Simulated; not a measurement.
Molecular dynamics of Cu3Hg2Ge2S8, charge -1

input.yaml

```yaml
crystal:
  lattice:
    - [5.597046, 0.0, 0.0]
    - [0.0, 5.597046, 0.0]
    - [0.0, 0.0, 10.753146]
  atoms:
    - { symbol: Cu, position: [0.0, 0.5, 0.25] }
    - { symbol: Ge, position: [0.0, 0.0, 0.5] }
    - { symbol: Hg, position: [0.0, 0.0, 0.0] }
    - { symbol: S, position: [0.2679, 0.2679, 0.1321] }
    - { symbol: S, position: [0.7679, 0.2321, 0.3679] }
    - { symbol: S, position: [0.2321, 0.2321, 0.6321] }
    - { symbol: S, position: [0.2321, 0.7679, 0.3679] }
    - { symbol: Cu, position: [0.5, 0.0, 0.75] }
    - { symbol: Cu, position: [0.0, 0.5, 0.75] }
    - { symbol: Ge, position: [0.5, 0.5, 0.0] }
    - { symbol: Hg, position: [0.5, 0.5, 0.5] }
    - { symbol: S, position: [0.7679, 0.7679, 0.6321] }
    - { symbol: S, position: [0.2679, 0.7321, 0.8679] }
    - { symbol: S, position: [0.7321, 0.7321, 0.1321] }
    - { symbol: S, position: [0.7321, 0.2679, 0.8679] }
total_charge: -1
basis:
  ecutwfc: 420.0
kpoints:
  mp_grid: { grid: [2, 2, 1] }
hamiltonian:
  xc: pbesol
scf:
  occupations: { method: fermi_dirac, width: 0.05 }
  lower_state_search: "off"
md:
  timestep: 2
  n_steps: 70
  ensemble: nvt_langevin
  temperature: 1500.0
  initial_velocities: maxwell_boltzmann
  seed: 724260
  friction: 0.005
```

Run as:

```bash
$ dft run input.yaml --threads 1 --pin off --max-ram 3072MiB --backend cpu --events-out ev --progress --plain --runs-dir out
```

It starts from an unrelaxed structure (largest force component 0.66 eV/Å).

Output, in part (one step line in 2):

```
md step     0: t =     0.00 fs  T =  1400.0 K  F+E_penalty+E_count = -62684.89009356 eV  E_kin = 2.714460 eV  (14 SCF iters)
md step     2: t =     4.00 fs  T =  1427.9 K  F+E_penalty+E_count = -62684.87773132 eV  E_kin = 2.768576 eV  (10 SCF iters)
md step     4: t =     8.00 fs  T =  1249.9 K  F+E_penalty+E_count = -62684.76004861 eV  E_kin = 2.423480 eV  (9 SCF iters)
md step     6: t =    12.00 fs  T =  1169.3 K  F+E_penalty+E_count = -62684.55472875 eV  E_kin = 2.267087 eV  (7 SCF iters)
md step     8: t =    16.00 fs  T =  1057.9 K  F+E_penalty+E_count = -62684.28727314 eV  E_kin = 2.051117 eV  (7 SCF iters)
md step    10: t =    20.00 fs  T =   871.0 K  F+E_penalty+E_count = -62683.97379712 eV  E_kin = 1.688793 eV  (10 SCF iters)
md step    12: t =    24.00 fs  T =   724.6 K  F+E_penalty+E_count = -62683.67827033 eV  E_kin = 1.404992 eV  (7 SCF iters)
md step    14: t =    28.00 fs  T =   622.6 K  F+E_penalty+E_count = -62683.42063748 eV  E_kin = 1.207184 eV  (6 SCF iters)
md step    16: t =    32.00 fs  T =   614.3 K  F+E_penalty+E_count = -62683.21759457 eV  E_kin = 1.191058 eV  (7 SCF iters)
md step    18: t =    36.00 fs  T =   632.7 K  F+E_penalty+E_count = -62683.12296605 eV  E_kin = 1.226768 eV  (7 SCF iters)
md step    20: t =    40.00 fs  T =   646.3 K  F+E_penalty+E_count = -62683.12260346 eV  E_kin = 1.253056 eV  (9 SCF iters)
md step    22: t =    44.00 fs  T =   788.4 K  F+E_penalty+E_count = -62683.19494911 eV  E_kin = 1.528650 eV  (7 SCF iters)
md step    24: t =    48.00 fs  T =   880.7 K  F+E_penalty+E_count = -62683.29572507 eV  E_kin = 1.707537 eV  (6 SCF iters)
md step    26: t =    52.00 fs  T =   899.9 K  F+E_penalty+E_count = -62683.38953692 eV  E_kin = 1.744848 eV  (6 SCF iters)
md step    28: t =    56.00 fs  T =   948.9 K  F+E_penalty+E_count = -62683.47376829 eV  E_kin = 1.839890 eV  (5 SCF iters)
md step    30: t =    60.00 fs  T =  1121.4 K  F+E_penalty+E_count = -62683.52724085 eV  E_kin = 2.174288 eV  (9 SCF iters)
md step    32: t =    64.00 fs  T =  1032.8 K  F+E_penalty+E_count = -62683.49895913 eV  E_kin = 2.002412 eV  (6 SCF iters)
md step    34: t =    68.00 fs  T =   938.0 K  F+E_penalty+E_count = -62683.35002269 eV  E_kin = 1.818595 eV  (5 SCF iters)
md step    36: t =    72.00 fs  T =   833.4 K  F+E_penalty+E_count = -62683.12098385 eV  E_kin = 1.615909 eV  (7 SCF iters)
md step    38: t =    76.00 fs  T =   886.1 K  F+E_penalty+E_count = -62682.87692776 eV  E_kin = 1.718104 eV  (6 SCF iters)
md step    40: t =    80.00 fs  T =   778.2 K  F+E_penalty+E_count = -62682.70733683 eV  E_kin = 1.508904 eV  (9 SCF iters)
md step    42: t =    84.00 fs  T =   922.2 K  F+E_penalty+E_count = -62682.75824306 eV  E_kin = 1.788106 eV  (6 SCF iters)
md step    44: t =    88.00 fs  T =  1015.2 K  F+E_penalty+E_count = -62682.92520618 eV  E_kin = 1.968417 eV  (6 SCF iters)
md step    46: t =    92.00 fs  T =  1025.3 K  F+E_penalty+E_count = -62683.12821230 eV  E_kin = 1.987876 eV  (6 SCF iters)
md step    48: t =    96.00 fs  T =  1024.2 K  F+E_penalty+E_count = -62683.30490627 eV  E_kin = 1.985734 eV  (7 SCF iters)
md step    50: t =   100.00 fs  T =  1101.8 K  F+E_penalty+E_count = -62683.43905494 eV  E_kin = 2.136288 eV  (10 SCF iters)
md step    52: t =   104.00 fs  T =  1230.3 K  F+E_penalty+E_count = -62683.54343468 eV  E_kin = 2.385377 eV  (7 SCF iters)
md step    54: t =   108.00 fs  T =  1312.6 K  F+E_penalty+E_count = -62683.62255277 eV  E_kin = 2.544952 eV  (6 SCF iters)
md step    56: t =   112.00 fs  T =  1188.0 K  F+E_penalty+E_count = -62683.65339787 eV  E_kin = 2.303356 eV  (6 SCF iters)
md step    58: t =   116.00 fs  T =  1245.5 K  F+E_penalty+E_count = -62683.68631538 eV  E_kin = 2.414923 eV  (7 SCF iters)
md step    60: t =   120.00 fs  T =  1399.4 K  F+E_penalty+E_count = -62683.66949204 eV  E_kin = 2.713216 eV  (9 SCF iters)
md step    62: t =   124.00 fs  T =  1363.7 K  F+E_penalty+E_count = -62683.59204538 eV  E_kin = 2.644004 eV  (7 SCF iters)
md step    64: t =   128.00 fs  T =  1273.3 K  F+E_penalty+E_count = -62683.46355735 eV  E_kin = 2.468761 eV  (7 SCF iters)
md step    66: t =   132.00 fs  T =  1079.5 K  F+E_penalty+E_count = -62683.30225091 eV  E_kin = 2.093016 eV  (6 SCF iters)
md step    68: t =   136.00 fs  T =   975.2 K  F+E_penalty+E_count = -62683.15264321 eV  E_kin = 1.890903 eV  (7 SCF iters)
md step    70: t =   140.00 fs  T =   958.2 K  F+E_penalty+E_count = -62683.04185128 eV  E_kin = 1.857848 eV  (10 SCF iters)
```

All steps were run. The mean temperature of the second half is 27 % below the set value. A run of 0.14 ps of so small a system gives no equilibrium averages. Limits of this set-up: coarse k mesh, charged cell in a uniform background, uncorrected.

Mean squared displacements from the first frame to the last, about the centre of mass: Cu 0.25 Å², Ge 0.05 Å², Hg 0.08 Å², S 0.08 Å².

Last frame:

```xyz
15
Lattice="5.5970 0.0000 0.0000 0.0000 5.5970 0.0000 0.0000 0.0000 10.7531" Properties=species:S:1:pos:R:3
Cu -0.049 2.854 2.626
Ge 0.237 -0.086 5.534
Hg -0.146 -0.018 -0.076
S 1.382 1.459 1.393
S 4.694 1.300 4.290
S 1.383 1.554 6.908
S 1.340 4.193 3.913
Cu 2.780 0.030 8.180
Cu 0.291 2.723 8.962
Ge 2.910 2.970 0.293
Hg 3.093 2.955 5.482
S 4.254 4.611 6.791
S 1.683 4.397 9.427
S 4.211 4.118 1.468
S 3.934 1.912 9.371
```

Time of the run: 7.4 min on 1 thread of Intel(R) Xeon(R) Platinum 8259CL CPU @ 2.50GHz (Skylake/Cascade Lake), with other jobs on the host, peak memory 0.89 GiB.
